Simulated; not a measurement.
# Se: from a guess to a relaxed structure, part 2 of 3

Where does this trial cell of Se go when cell and atoms are let free?

DFT PBE, scalar-relativistic, plane waves, PAW. Earlier steps stand in the parts before.

## Step 4: Full relaxation

The end of the coarse run is made exact in the group found at a tolerance of 0.06 Å and reduced to its primitive cell.

Input file input.yaml:

```yaml
crystal:
  lattice:
    - [8.6839078086, 0.0, 0.0]
    - [0.0, 8.6839078086, 0.0]
    - [0.0, 0.0, 4.1868836132]
  atoms:
    - { symbol: Se, position: [0.1463737497, 0.1463737497, 0.5] }
    - { symbol: Se, position: [0.7600580289, 0.7600580289, 0.5] }
    - { symbol: Se, position: [0.2399419711, 0.2399419711, 0.0] }
    - { symbol: Se, position: [0.2600580289, 0.7399419711, 0.75] }
    - { symbol: Se, position: [0.3536262503, 0.6463737497, 0.25] }
    - { symbol: Se, position: [0.8536262503, 0.8536262503, 0.0] }
    - { symbol: Se, position: [0.7399419711, 0.2600580289, 0.25] }
    - { symbol: Se, position: [0.6463737497, 0.3536262503, 0.75] }
basis:
  ecutwfc: 420
kpoints:
  mp_grid: { grid: [4, 4, 8] }
hamiltonian:
  xc: pbe
scf:
  occupations: { method: gaussian, width: 0.01 }
output:
  forces: true
  stress: true
  eigenvalues: true
relax:
  adjacent_minimum: "off"
  f_tol: 0.01
  max_steps: 80
  cell: { stress_tol: 0.05 }
```

Started as:

```console
dft run input.yaml --threads 1 --pin off --max-ram 2560MiB --backend cpu --events-out ev --progress --plain --runs-dir out
```

Standard output:

```text
Warning: RAYON_NUM_THREADS=1 ignored (pool sized by the plan → 1); use --threads N
Engine: dft, aarch64-unknown-linux-gnu
Pseudopotentials: kind: paw
Pseudopotential: Se, paw, valence charge 16, recommended cutoff 420 eV (normal), Se.paw
Functional definition: PBE
  parameter kappa = 0.804
  parameter beta = 0.06672455060314922
  exchange = pbe_x(kappa = kappa, mu = beta*pi^2/3)
  correlation = pbe_c(beta = beta)
Crystal: 8 atoms, lattice volume = 315.734 Å³
Basis set: ecut = 420 eV, 6149 PW (Γ), exchange–correlation on 120×120×60 points (8 copies of the dense FFT grid, shifted against one another)
Bands: 77, of which v1, the nominal top of the filled ones, is band 64 counted from 1 (63 counted from 0)
Symmetry: 8 space group operations
Space group: P43212 (ITA 96), of the structure as read, at distance tolerance 6.8e-5 Å
k-points: 30 of 128
Non-local potential: Se, projectors of the file, l = 0: 2, l = 1: 2, l = 2: 3, l = 3: 1
PAW form: soft (Blöchl's): semilocal exchange-correlation on the pseudo side does not see the compensation charge
PAW one-centre angular grid: Se, 590 points (default); XC on 64 Gauss nodes
Initial density: superposition of atomic densities (neutral atoms: chi_scale 0, normalization atom), corrected by the library's trained network
Initial wavefunctions: pseudopotential atomic-orbital guess
Functional: x = pbe(κ = 0.804, μ = 0.2195149727645171), c = pbe(β = 0.06672455060314922)
SCF iter   1: F=—  HF=-43750.525047 eV  |F-HF|=—  |Δ(HF+E_count)|=         —  Δρ=2.57e-3  dr2=2.47e-2  ethr=1.77e-3  ⟨swp⟩=6.2  Hψ=8481  notcnv=0  defer=3
preconditioner: auto → LDOS  [insulator: Δε(μ)=0.011 eV  Ē_g=9.783 eV  σ=0.010 eV  W_gap=0.55  n_scr=78 (ndim 8)  ℏωp=14.5 eV  f_vac=0.302  D(μ)=6.37/eV (n_scr^D=38)  ε∞_Penn≈3.2  β→1.0]
SCF iter   2: F=—  HF=-43750.523495 eV  |F-HF|=—  |Δ(HF+E_count)|=   1.55e-3  Δρ=1.58e-3  dr2=8.58e-3  ethr=1.93e-5  ⟨swp⟩=2.9  Hψ=3734  notcnv=0  defer=199
SCF iter   3: F=—  HF=-43750.521169 eV  |F-HF|=—  |Δ(HF+E_count)|=   2.33e-3  Δρ=2.76e-4  dr2=3.65e-4  ethr=6.71e-6  ⟨swp⟩=2.2  Hψ=3040  notcnv=0  defer=199
SCF iter   4: F=—  HF=-43750.521196 eV  |F-HF|=—  |Δ(HF+E_count)|=   2.73e-5  Δρ=6.98e-5  dr2=1.57e-5  ethr=2.85e-7  ⟨swp⟩=3.0  Hψ=4192  notcnv=0  defer=199
SCF iter   5: F=—  HF=-43750.521278 eV  |F-HF|=—  |Δ(HF+E_count)|=   8.18e-5  Δρ=1.71e-5  dr2=1.33e-6  ethr=1.22e-8  ⟨swp⟩=2.6  Hψ=3821  notcnv=0  defer=199
SCF iter   6: F=—  HF=-43750.521279 eV  |F-HF|=—  |Δ(HF+E_count)|=   6.58e-7  Δρ=5.98e-6  dr2=1.11e-7  ethr=1.04e-9  ⟨swp⟩=2.1  Hψ=3936  notcnv=0  defer=199
SCF iter   7: F=-43750.521279 eV  HF=-43750.521279 eV  |F-HF|=3.25e-8  |Δ(HF+E_count)|=   1.73e-8  Δρ=2.52e-6  dr2=4.04e-8  ethr=7.81e-11  ⟨swp⟩=9.9  Hψ=10506  notcnv=0
SCF 1 converged in 7 iterations: F = -43750.521279 eV  dr2 = 4.04e-8
relax step   1: F+E_penalty+E_count = -43750.52127865 eV  Δ(F+E_penalty+E_count) = +0.000e0 eV  max|allowed force component| = 3.815e-1 eV/Å  Δτ_max = 0.0000 Å  P = +0.186 GPa  Ω = 315.734 Å³  (7 SCF iters, dr2 threshold 1.00e-7 eV, accepted)
Crystal: 8 atoms, lattice volume = 300.867 Å³
Basis set: ecut = 420 eV, 5885 PW (Γ), exchange–correlation on 120×120×60 points (8 copies of the dense FFT grid, shifted against one another)
Initial density: handed on by an earlier stage of this run
Initial wavefunctions: those handed on with the density
iter 1 solved again at ethr=1.08e-4 eV; its pass at ethr=3.10e-3 eV (dr2=1.39e-1 eV) is discarded
SCF iter   1: F=—  HF=-43750.680730 eV  |F-HF|=—  |Δ(HF+E_count)|=         —  Δρ=6.09e-3  dr2=1.38e-1  ethr=1.08e-4  ⟨swp⟩=3.8  Hψ=12719  notcnv=0
preconditioner: auto → LDOS  [insulator: Δε(μ)=0.037 eV  Ē_g=9.751 eV  σ=0.010 eV  W_gap=0.74  n_scr=78 (ndim 8)  ℏωp=14.8 eV  f_vac=0.267  D(μ)=9.20/eV (n_scr^D=78)  ε∞_Penn≈3.3  β→1.0]
SCF iter   2: F=—  HF=-43750.639898 eV  |F-HF|=—  |Δ(HF+E_count)|=   4.08e-2  Δρ=2.29e-3  dr2=1.85e-2  ethr=1.08e-4  ⟨swp⟩=4.3  Hψ=3930  notcnv=0
SCF iter   3: F=—  HF=-43750.636794 eV  |F-HF|=—  |Δ(HF+E_count)|=   3.10e-3  Δρ=6.68e-4  dr2=2.31e-3  ethr=1.45e-5  ⟨swp⟩=5.0  Hψ=5152  notcnv=0
SCF iter   4: F=—  HF=-43750.636370 eV  |F-HF|=—  |Δ(HF+E_count)|=   4.24e-4  Δρ=2.60e-4  dr2=3.98e-4  ethr=1.80e-6  ⟨swp⟩=3.0  Hψ=4588  notcnv=0  defer=10
SCF iter   5: F=—  HF=-43750.636351 eV  |F-HF|=—  |Δ(HF+E_count)|=   1.92e-5  Δρ=1.08e-4  dr2=6.39e-5  ethr=3.11e-7  ⟨swp⟩=2.9  Hψ=4183  notcnv=0  defer=10
SCF iter   6: F=—  HF=-43750.636339 eV  |F-HF|=—  |Δ(HF+E_count)|=   1.26e-5  Δρ=3.85e-5  dr2=1.07e-5  ethr=5.00e-8  ⟨swp⟩=2.0  Hψ=3693  notcnv=0  defer=10
SCF iter   7: F=-43750.636334 eV  HF=-43750.636334 eV  |F-HF|=1.13e-7  |Δ(HF+E_count)|=   4.80e-6  Δρ=9.52e-6  dr2=3.03e-7  ethr=6.25e-10  ⟨swp⟩=6.2  Hψ=12832  notcnv=0
SCF 2 converged in 7 iterations: F = -43750.636334 eV  dr2 = 3.03e-7
relax step   2: F+E_penalty+E_count = -43750.63633382 eV  Δ(F+E_penalty+E_count) = -1.151e-1 eV  max|allowed force component| = 3.290e-1 eV/Å  Δτ_max = 0.1503 Å  P = -0.429 GPa  Ω = 300.867 Å³  energy of the carried Pulay correction = +5.491e-4 eV  (7 SCF iters, dr2 threshold 8.00e-7 eV, accepted)
Crystal: 8 atoms, lattice volume = 304.889 Å³
Basis set: ecut = 420 eV, 5901 PW (Γ), exchange–correlation on 120×120×60 points (8 copies of the dense FFT grid, shifted against one another)
iter 1 solved again at ethr=2.54e-5 eV; its pass at ethr=3.10e-3 eV (dr2=3.25e-2 eV) is discarded
SCF iter   1: F=—  HF=-43750.721337 eV  |F-HF|=—  |Δ(HF+E_count)|=         —  Δρ=4.10e-3  dr2=3.28e-2  ethr=2.54e-5  ⟨swp⟩=3.9  Hψ=10538  notcnv=0
preconditioner: auto → LDOS  [insulator: Δε(μ)=0.024 eV  Ē_g=9.808 eV  σ=0.010 eV  W_gap=0.60  n_scr=78 (ndim 8)  ℏωp=14.7 eV  f_vac=0.285  D(μ)=12.23/eV (n_scr^D=102)  ε∞_Penn≈3.3  β→1.0]
SCF iter   2: F=—  HF=-43750.718809 eV  |F-HF|=—  |Δ(HF+E_count)|=   2.53e-3  Δρ=1.20e-3  dr2=5.36e-3  ethr=2.54e-5  ⟨swp⟩=3.8  Hψ=4073  notcnv=0
SCF iter   3: F=—  HF=-43750.717591 eV  |F-HF|=—  |Δ(HF+E_count)|=   1.22e-3  Δρ=3.55e-4  dr2=4.82e-4  ethr=4.19e-6  ⟨swp⟩=3.7  Hψ=4979  notcnv=0
SCF iter   4: F=—  HF=-43750.717471 eV  |F-HF|=—  |Δ(HF+E_count)|=   1.20e-4  Δρ=1.42e-4  dr2=1.11e-4  ethr=3.77e-7  ⟨swp⟩=2.0  Hψ=4423  notcnv=0
SCF iter   5: F=—  HF=-43750.717461 eV  |F-HF|=—  |Δ(HF+E_count)|=   9.89e-6  Δρ=9.15e-5  dr2=4.83e-5  ethr=8.67e-8  ⟨swp⟩=2.0  Hψ=4188  notcnv=0
SCF iter   6: F=—  HF=-43750.717454 eV  |F-HF|=—  |Δ(HF+E_count)|=   6.58e-6  Δρ=5.21e-5  dr2=1.88e-5  ethr=3.77e-8  ⟨swp⟩=2.8  Hψ=4464  notcnv=0
SCF iter   7: F=—  HF=-43750.717447 eV  |F-HF|=—  |Δ(HF+E_count)|=   7.10e-6  Δρ=1.60e-5  dr2=8.18e-7  ethr=1.47e-8  ⟨swp⟩=2.0  Hψ=3848  notcnv=0
SCF iter   8: F=-43750.717448 eV  HF=-43750.717448 eV  |F-HF|=3.11e-8  |Δ(HF+E_count)|=   5.17e-7  Δρ=3.62e-6  dr2=7.42e-8  ethr=6.25e-10  ⟨swp⟩=6.1  Hψ=9444  notcnv=0
SCF 3 converged in 8 iterations: F = -43750.717448 eV  dr2 = 7.42e-8
relax step   3: F+E_penalty+E_count = -43750.71744754 eV  Δ(F+E_penalty+E_count) = -8.111e-2 eV  max|allowed force component| = 1.987e-2 eV/Å  Δτ_max = 0.1194 Å  P = -0.066 GPa  Ω = 304.889 Å³  energy of the carried Pulay correction = +3.979e-4 eV  (8 SCF iters, dr2 threshold 8.00e-7 eV, accepted)
[... from here on, the SCF cycles and remarks between the steps are left out ...]
relax step   4: F+E_penalty+E_count = -43750.72589642 eV  Δ(F+E_penalty+E_count) = -8.449e-3 eV  max|allowed force component| = 4.387e-3 eV/Å  Δτ_max = 0.0766 Å  P = +0.098 GPa  Ω = 306.174 Å³  energy of the carried Pulay correction = +3.501e-4 eV  (6 SCF iters, dr2 threshold 6.96e-7 eV, accepted)
relax step   5: F+E_penalty+E_count = -43750.73099702 eV  Δ(F+E_penalty+E_count) = -5.101e-3 eV  max|allowed force component| = 5.110e-3 eV/Å  Δτ_max = 0.0572 Å  P = +0.116 GPa  Ω = 312.117 Å³  energy of the carried Pulay correction = +1.312e-4 eV  (7 SCF iters, dr2 threshold 5.47e-8 eV, accepted)
relax step   6: F+E_penalty+E_count = -43750.73587359 eV  Δ(F+E_penalty+E_count) = -4.877e-3 eV  max|allowed force component| = 8.313e-3 eV/Å  Δτ_max = 0.0966 Å  P = +0.061 GPa  Ω = 324.780 Å³  energy of the carried Pulay correction = -3.216e-4 eV  (8 SCF iters, dr2 threshold 5.30e-8 eV, accepted)
relax step   7: F+E_penalty+E_count = -43750.73631499 eV  Δ(F+E_penalty+E_count) = -4.414e-4 eV  max|allowed force component| = 3.609e-3 eV/Å  Δτ_max = 0.0456 Å  P = -0.012 GPa  Ω = 329.250 Å³  energy of the carried Pulay correction = -4.772e-4 eV  (8 SCF iters, dr2 threshold 3.30e-8 eV, accepted)
relax step   8: F+E_penalty+E_count = -43750.73636127 eV  Δ(F+E_penalty+E_count) = -4.628e-5 eV  max|allowed force component| = 2.451e-3 eV/Å  Δτ_max = 0.0259 Å  P = -0.005 GPa  Ω = 330.899 Å³  energy of the carried Pulay correction = -5.341e-4 eV  (9 SCF iters, accepted)
relax step   9: F+E_penalty+E_count = -43750.73639806 eV  Δ(F+E_penalty+E_count) = -3.679e-5 eV  max|allowed force component| = 4.792e-4 eV/Å  Δτ_max = 0.0228 Å  P = -0.007 GPa  Ω = 331.694 Å³  energy of the carried Pulay correction = -5.614e-4 eV  (9 SCF iters, accepted)
relax step  10: F+E_penalty+E_count = -43750.73641712 eV  Δ(F+E_penalty+E_count) = -1.906e-5 eV  max|allowed force component| = 5.034e-4 eV/Å  Δτ_max = 0.0169 Å  P = -0.001 GPa  Ω = 331.904 Å³  energy of the carried Pulay correction = -5.686e-4 eV  (9 SCF iters, accepted)
Basis set: ecut = 420 eV, 6489 PW (Γ), exchange–correlation on 128×128×60 points (8 copies of the dense FFT grid, shifted against one another)
Initial wavefunctions: pseudopotential atomic-orbital guess (no wavefunctions were taken with the density)
iter 1 solved again at ethr=1.29e-7 eV; its pass at ethr=3.10e-3 eV (dr2=1.65e-4 eV) is discarded
SCF iter   1: F=—  HF=-43750.671257 eV  |F-HF|=—  |Δ(HF+E_count)|=         —  Δρ=7.57e-4  dr2=1.18e-4  ethr=1.29e-7  ⟨swp⟩=3.3  Hψ=13902  notcnv=0
preconditioner: auto → LDOS  [insulator: Δε(μ)=0.014 eV  Ē_g=9.723 eV  σ=0.010 eV  W_gap=0.57  n_scr=78 (ndim 8)  ℏωp=14.1 eV  f_vac=0.333  D(μ)=7.18/eV (n_scr^D=42)  ε∞_Penn≈3.1  β→1.0]
SCF iter   2: F=—  HF=-43750.736602 eV  |F-HF|=—  |Δ(HF+E_count)|=   6.53e-2  Δρ=6.11e-5  dr2=5.67e-5  ethr=9.24e-8  ⟨swp⟩=4.4  Hψ=4562  notcnv=0
SCF iter   3: F=—  HF=-43750.736100 eV  |F-HF|=—  |Δ(HF+E_count)|=   5.02e-4  Δρ=5.50e-5  dr2=1.25e-5  ethr=4.43e-8  ⟨swp⟩=2.0  Hψ=3128  notcnv=0  defer=5
SCF iter   4: F=—  HF=-43750.736643 eV  |F-HF|=—  |Δ(HF+E_count)|=   5.43e-4  Δρ=7.06e-6  dr2=1.79e-7  ethr=9.78e-9  ⟨swp⟩=2.0  Hψ=3399  notcnv=0  defer=5
SCF iter   5: F=—  HF=-43750.736794 eV  |F-HF|=—  |Δ(HF+E_count)|=   1.51e-4  Δρ=2.63e-6  dr2=2.01e-8  ethr=1.40e-10  ⟨swp⟩=2.0  Hψ=4227  notcnv=0  defer=5
SCF iter   6: F=—  HF=-43750.736794 eV  |F-HF|=—  |Δ(HF+E_count)|=   4.77e-7  Δρ=6.16e-7  dr2=2.85e-9  ethr=1.57e-11  ⟨swp⟩=2.0  Hψ=4228  notcnv=0  defer=5
SCF iter   7: F=—  HF=-43750.736794 eV  |F-HF|=—  |Δ(HF+E_count)|=   5.57e-9  Δρ=2.38e-7  dr2=4.56e-10  ethr=2.22e-12  ⟨swp⟩=2.0  Hψ=2763  notcnv=0  defer=5
SCF iter   8: F=-43750.736794 eV  HF=-43750.736794 eV  |F-HF|=1.46e-11  |Δ(HF+E_count)|=  4.37e-11  Δρ=7.28e-8  dr2=3.63e-11  ethr=1.00e-12  ⟨swp⟩=4.3  Hψ=8319  notcnv=0
SCF 11 converged in 8 iterations: F = -43750.736794 eV  dr2 = 3.63e-11
relax step  11: F+E_penalty+E_count = -43750.73679399 eV  Δ(F+E_penalty+E_count) = -3.769e-4 eV  max|allowed force component| = 4.261e-4 eV/Å  Δτ_max = 0.0000 Å  P = -0.002 GPa  Ω = 331.904 Å³  stress off target by 3.44e-3 GPa  SCF on the basis re-selected at this cell (its energy is not comparable with the rows above)  (8 SCF iters)
basis re-selected at this cell: Δ(F+E_penalty+E_count) = -3.769e-4 eV, ΔP = -0.001 GPa vs the last step (what re-selecting the basis moved, of the pressure what is left beyond the Pulay correction that the steps carried, after the strain that the cell walked since its last selection, with what the two solves' SCF thresholds leave and, on support functions, any second-order correction that the steps lacked; it is no measure of the basis error at this ecutwfc). The dense FFT grid was sized anew with the basis: this SCF ran on 64×64×30 points, the steps before it on 60×60×30, so part of this shift can come from that change (see relax.cell in the input reference). This SCF's stress stands 3.44e-3 GPa from its target on what of the cell is left free (relax.cell.stress_tol is 5.00e-2 GPa) and its largest allowed force component is 4.26e-4 eV/Å (relax.f_tol is 1.00e-2 eV/Å): within both
SCF converged after 8 iterations
Free energy (F): -43750.736794 eV
Harris-Foulkes:  -43750.736794 eV  (|F-HF|=1.46e-11)
Internal energy: -43750.736437 eV  (E = F + TS)
E sigma→0 (E₀):  -43750.736615 eV
Entropy (-TS):   -0.000357 eV (-0.045 meV/atom)
Fermi energy:    2.825020 eV
--- Per-component energies (eV) ---
  E_band       = -3793.494123
  E_kinetic    = 932.099730
  E_local      = -25666.540164  (includes V_loc(G=0)·N_el)
  E_nonlocal   = -4755.364268
  E_hartree    = 12364.444227
  E_xc         = -824.309903
  E_vxc        = -772.160794  (∫ρ·V_xc dr)
  E_paw        = -15296.257403  (= ΣΔE_a)
  E_vpaw       = 1739.588266  (= ΣTr[D̂ρ^β])
  E_aug_tail   = -0.004821  (compensation charges beyond the density's cutoff)
  E_ewald      = -10504.803836
  E_smearing   = -0.000357  (= −TS)
  E_closure    = -0.000000  (closes the sum)
  Σ components = -43750.736794   (vs F -43750.736794, Δ=0.00e0)
--- Forces (eV/Å), atoms counted from 1 ---
  atom   1  Se    -0.00030077    -0.00030077     0.00000000
  atom   2  Se    -0.00042614    -0.00042614     0.00000000
  atom   3  Se     0.00042614     0.00042614    -0.00000000
  atom   4  Se    -0.00042614     0.00042614     0.00000000
  atom   5  Se     0.00030077    -0.00030077    -0.00000000
  atom   6  Se     0.00030077     0.00030077    -0.00000000
  atom   7  Se     0.00042614    -0.00042614    -0.00000000
  atom   8  Se    -0.00030077     0.00030077     0.00000000
  max |Σ_I F_I| component: 7.26e-18 eV/Å
--- Stress (GPa, compression-positive) ---
       -0.001924      -0.000000      -0.000000
       -0.000000      -0.001924       0.000000
       -0.000000       0.000000      -0.003442
  P = ⅓ Tr σ = -0.0024 GPa (-0.024 kbar)
--- Band table (eV; the first three rows and the last of 30) ---
  k-point 0: bands = ["-45.4936", "-45.4936", "-45.4936", "-45.4936", "-45.4904", "-45.4903", "-45.4903", "-45.4903", "-45.4765", "-45.4764", "-45.4764", "-45.4764", "-45.4123", "-45.4123", "-45.4123", "-45.4123", "-45.4034", "-45.4034", "-45.4034", "-45.4034", "-45.3687", "-45.3687", "-45.3687", "-45.3686", "-45.2499", "-45.2499", "-45.2499", "-45.2498", "-45.2473", "-45.2473", "-45.2473", "-45.2473", "-45.2320", "-45.2319", "-45.2319", "-45.2318", "-45.2258", "-45.2258", "-45.2258", "-45.2258", "-12.4785", "-12.3809", "-12.3809", "-12.2921", "-7.6753", "-7.4219", "-7.4219", "-7.1955", "-2.3645", "-2.3645", "-2.3644", "-2.3616", "-1.1929", "-0.6416", "-0.6416", "0.0400", "0.2469", "0.7730", "1.0273", "1.0273", "1.4876", "1.4876", "1.7487", "1.8352", "2.5560", "3.3192", "3.3192", "3.9035", "5.3225", "5.3225", "5.3864", "5.4312", "6.6309", "8.6680", "9.1808", "9.1817", "9.1817"]
  k-point 1: bands = ["-45.5002", "-45.5001", "-45.5001", "-45.5001", "-45.4917", "-45.4917", "-45.4916", "-45.4916", "-45.4682", "-45.4681", "-45.4681", "-45.4681", "-45.4125", "-45.4125", "-45.4125", "-45.4125", "-45.4025", "-45.4025", "-45.4025", "-45.4025", "-45.3698", "-45.3698", "-45.3698", "-45.3698", "-45.2496", "-45.2496", "-45.2495", "-45.2495", "-45.2471", "-45.2471", "-45.2471", "-45.2471", "-45.2321", "-45.2320", "-45.2320", "-45.2319", "-45.2262", "-45.2261", "-45.2261", "-45.2261", "-12.3544", "-12.2614", "-12.2523", "-12.1681", "-7.9439", "-7.7877", "-7.6899", "-7.5579", "-2.5803", "-2.4654", "-2.4153", "-2.2981", "-1.0761", "-0.4955", "-0.4531", "0.1476", "0.1657", "0.6442", "1.0106", "1.3632", "1.5817", "2.1055", "2.1387", "2.4274", "2.4826", "2.9611", "3.2081", "3.6345", "5.0076", "5.3467", "5.3580", "5.5801", "6.8195", "8.9230", "9.2120", "9.3207", "9.3503"]
  k-point 2: bands = ["-45.5072", "-45.5072", "-45.5071", "-45.5071", "-45.4970", "-45.4970", "-45.4970", "-45.4970", "-45.4536", "-45.4536", "-45.4536", "-45.4536", "-45.4141", "-45.4141", "-45.4140", "-45.4140", "-45.4002", "-45.4002", "-45.4002", "-45.4002", "-45.3728", "-45.3728", "-45.3728", "-45.3728", "-45.2488", "-45.2488", "-45.2487", "-45.2487", "-45.2466", "-45.2466", "-45.2466", "-45.2466", "-45.2323", "-45.2323", "-45.2322", "-45.2322", "-45.2271", "-45.2271", "-45.2270", "-45.2270", "-11.9858", "-11.8988", "-11.8783", "-11.7995", "-8.6606", "-8.6168", "-8.4631", "-8.4320", "-2.6999", "-2.3987", "-2.3454", "-2.0359", "-0.7294", "-0.1991", "-0.1443", "-0.0474", "-0.0281", "0.4522", "0.5380", "0.6044", "2.1878", "2.2400", "2.8125", "2.9722", "3.2833", "3.5461", "3.7109", "3.8521", "4.4822", "5.4102", "5.4500", "6.0171", "7.2563", "8.7649", "8.8651", "9.0382", "9.1884"]
  k-point 29: bands = ["-45.5104", "-45.5104", "-45.5104", "-45.5104", "-45.5065", "-45.5065", "-45.5065", "-45.5065", "-45.4274", "-45.4274", "-45.4274", "-45.4274", "-45.4267", "-45.4267", "-45.4267", "-45.4267", "-45.3955", "-45.3955", "-45.3955", "-45.3955", "-45.3783", "-45.3783", "-45.3783", "-45.3783", "-45.2476", "-45.2476", "-45.2476", "-45.2476", "-45.2456", "-45.2456", "-45.2456", "-45.2456", "-45.2326", "-45.2326", "-45.2326", "-45.2326", "-45.2285", "-45.2285", "-45.2285", "-45.2285", "-10.5406", "-10.5406", "-10.5406", "-10.5406", "-10.4292", "-10.4292", "-10.4292", "-10.4292", "-1.5091", "-1.5091", "-1.5091", "-1.5091", "-1.2003", "-1.2003", "-1.2003", "-1.2003", "0.8158", "0.8158", "0.8158", "0.8158", "1.3370", "1.3370", "1.3370", "1.3370", "5.5520", "5.5520", "5.5520", "5.5520", "5.9545", "5.9545", "5.9545", "5.9545", "9.4099", "9.4099", "9.4099", "9.4099", "9.5829"]
--- Relaxed structure (10 steps of the walk, 10 accepted, 1 SCFs on fresh bases) ---
  F+E_penalty+E_count = -43750.73679399 eV   max|allowed force component| = 4.261e-4 eV/Å   (the final SCF, on the basis selected at the relaxed cell)
  cell:  # Å, volume = 331.9040 Å³
    - [9.058113363522294, -8.227983230376315e-33, -2.2283820071438453e-18]
    - [-5.2806459538236055e-33, 9.058113363522294, 1.3815643483840828e-33]
    - [-1.0743983371657263e-18, 6.661113013086222e-34, 4.045172379323575]
  atoms:
    - { symbol: Se, position: [0.17870848000261785, 0.17870848000261785, 0.5] }
    - { symbol: Se, position: [0.7217163656824953, 0.7217163656824953, 0.5] }
    - { symbol: Se, position: [0.27828363431750486, 0.27828363431750486, -2.20721938782453e-18] }
    - { symbol: Se, position: [0.22171636568249511, 0.7782836343175049, 0.7500000000000001] }
    - { symbol: Se, position: [0.32129151999738215, 0.678708480002618, 0.25] }
    - { symbol: Se, position: [0.8212915199973821, 0.8212915199973821, 1.861417519087477e-18] }
    - { symbol: Se, position: [0.7782836343175049, 0.22171636568249511, 0.25] }
    - { symbol: Se, position: [0.678708480002618, 0.32129151999738215, 0.7500000000000001] }
```

Wall time 17 min (1 thread of Arm Neoverse V1, shared host); peak memory 0.82 GiB.

The steps of the relaxation:

```
step  E - E(step 1) (eV/cell)  largest force component (eV/Å)  pressure (GPa)  volume (Å³)
   1                   0.0000                          0.3815            0.19       315.73
   2                  -0.1151                          0.3290           -0.43       300.87
   3                  -0.1962                          0.0199           -0.07       304.89
   4                  -0.2046                          0.0044            0.10       306.17
   5                  -0.2097                          0.0051            0.12       312.12
   6                  -0.2146                          0.0083            0.06       324.78
   7                  -0.2150                          0.0036           -0.01       329.25
   8                  -0.2151                          0.0025           -0.01       330.90
   9                  -0.2151                          0.0005           -0.01       331.69
  10                  -0.2151                          0.0005            0.00       331.90
  11                  -0.2155                          0.0004            0.00       331.90
```

Step 1 is the start. Step 11 repeats the geometry before it on a plane-wave basis chosen anew for that cell, so its energy need not be comparable with the rows above.

|  | before | after | change |
| --- | --- | --- | --- |
| a (Å) | 8.684 | 9.058 | +4.3 % |
| b (Å) | 8.684 | 9.058 | +4.3 % |
| c (Å) | 4.187 | 4.045 | -3.4 % |
| volume (Å³/atom) | 39.47 | 41.49 | +5.1 % |
| shortest distance (Å) | 2.388 | 2.391 | +0.1 % |
| space group (0.01 Å) | P4_32_12 | P4_32_12 | same |

Forces and stress were held to the start's 8 operations: a distortion of lower symmetry was not tested.

[end of part 2 of 3]
